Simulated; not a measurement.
A run of the program is set up as follows.

Contents of input.yaml:

```yaml
crystal:
  lattice:
    - [2.2219760738, 1.2828584843, 7.2598916063]
    - [-2.2219760738, 1.2828584843, 7.2598916063]
    - [0.0, -2.5657169687, 7.2598916063]
  atoms:
    - { symbol: Pb, position: [0.258288, 0.258288, 0.258288] }
    - { symbol: Pb, position: [0.741712, 0.741712, 0.741712] }
    - { symbol: Te, position: [0.5, 0.5, 0.5] }
    - { symbol: S, position: [0.0, 0.0, 0.0] }
hamiltonian:
  xc: pbesol
  pseudopotentials: { kind: paw }
  dispersion: d3bjatm
kpoints:
  mp_grid: { grid: [7, 7, 7] }
scf:
  occupations: { method: fermi_dirac, width: 0.05 }
output:
  forces: true
  stress: true
  eigenvalues: true
relax:
  f_tol: 0.01
  max_steps: 40
  cell: { stress_tol: 0.05 }
```

Potentials or basis: built-in PAW.

The run is started by

```console
$ dft run input.yaml --threads 2 --pin off --max-ram 5632MiB --backend cpu --events-out ev --progress --plain --runs-dir out
```

**Question.** What does it give for the relaxed volume?

**Answer.** 28.27 Å³/atom.

**Question.** What does it give for the relaxed cell?

**Answer.** a = 7.448 Å, b = 7.448 Å, c = 7.448 Å, α = 33.66°, β = 33.66°, γ = 33.66°.

Forces in eV/Å, atoms in the order of the input:
```
Pb   0.000  0.000  0.004
Pb   0.000  0.000 -0.004
Te   0.000  0.000  0.000
S    0.000  0.000  0.000
```

Caveat: odd divisions of the mesh miss points on the zone boundary, where band edges often lie, so the gap on the mesh can be too wide; the plane-wave basis is chosen anew once the cell has moved, so the energies of steps on either side of that aren't comparable; spin-orbit coupling is left out, which as a rule narrows the gap of such compounds by several tenths of an eV; the PAW data sets come from PBE, with cores solved anew for the run's functional, which leaves a small shift of forces and pressure.

Cost: the run behind this (4 atoms in its input) took 48 s of wall time on 2 threads of Arm Neoverse N1, with a peak memory of 0.48 GiB. The host was shared with other jobs. The program was a development build.
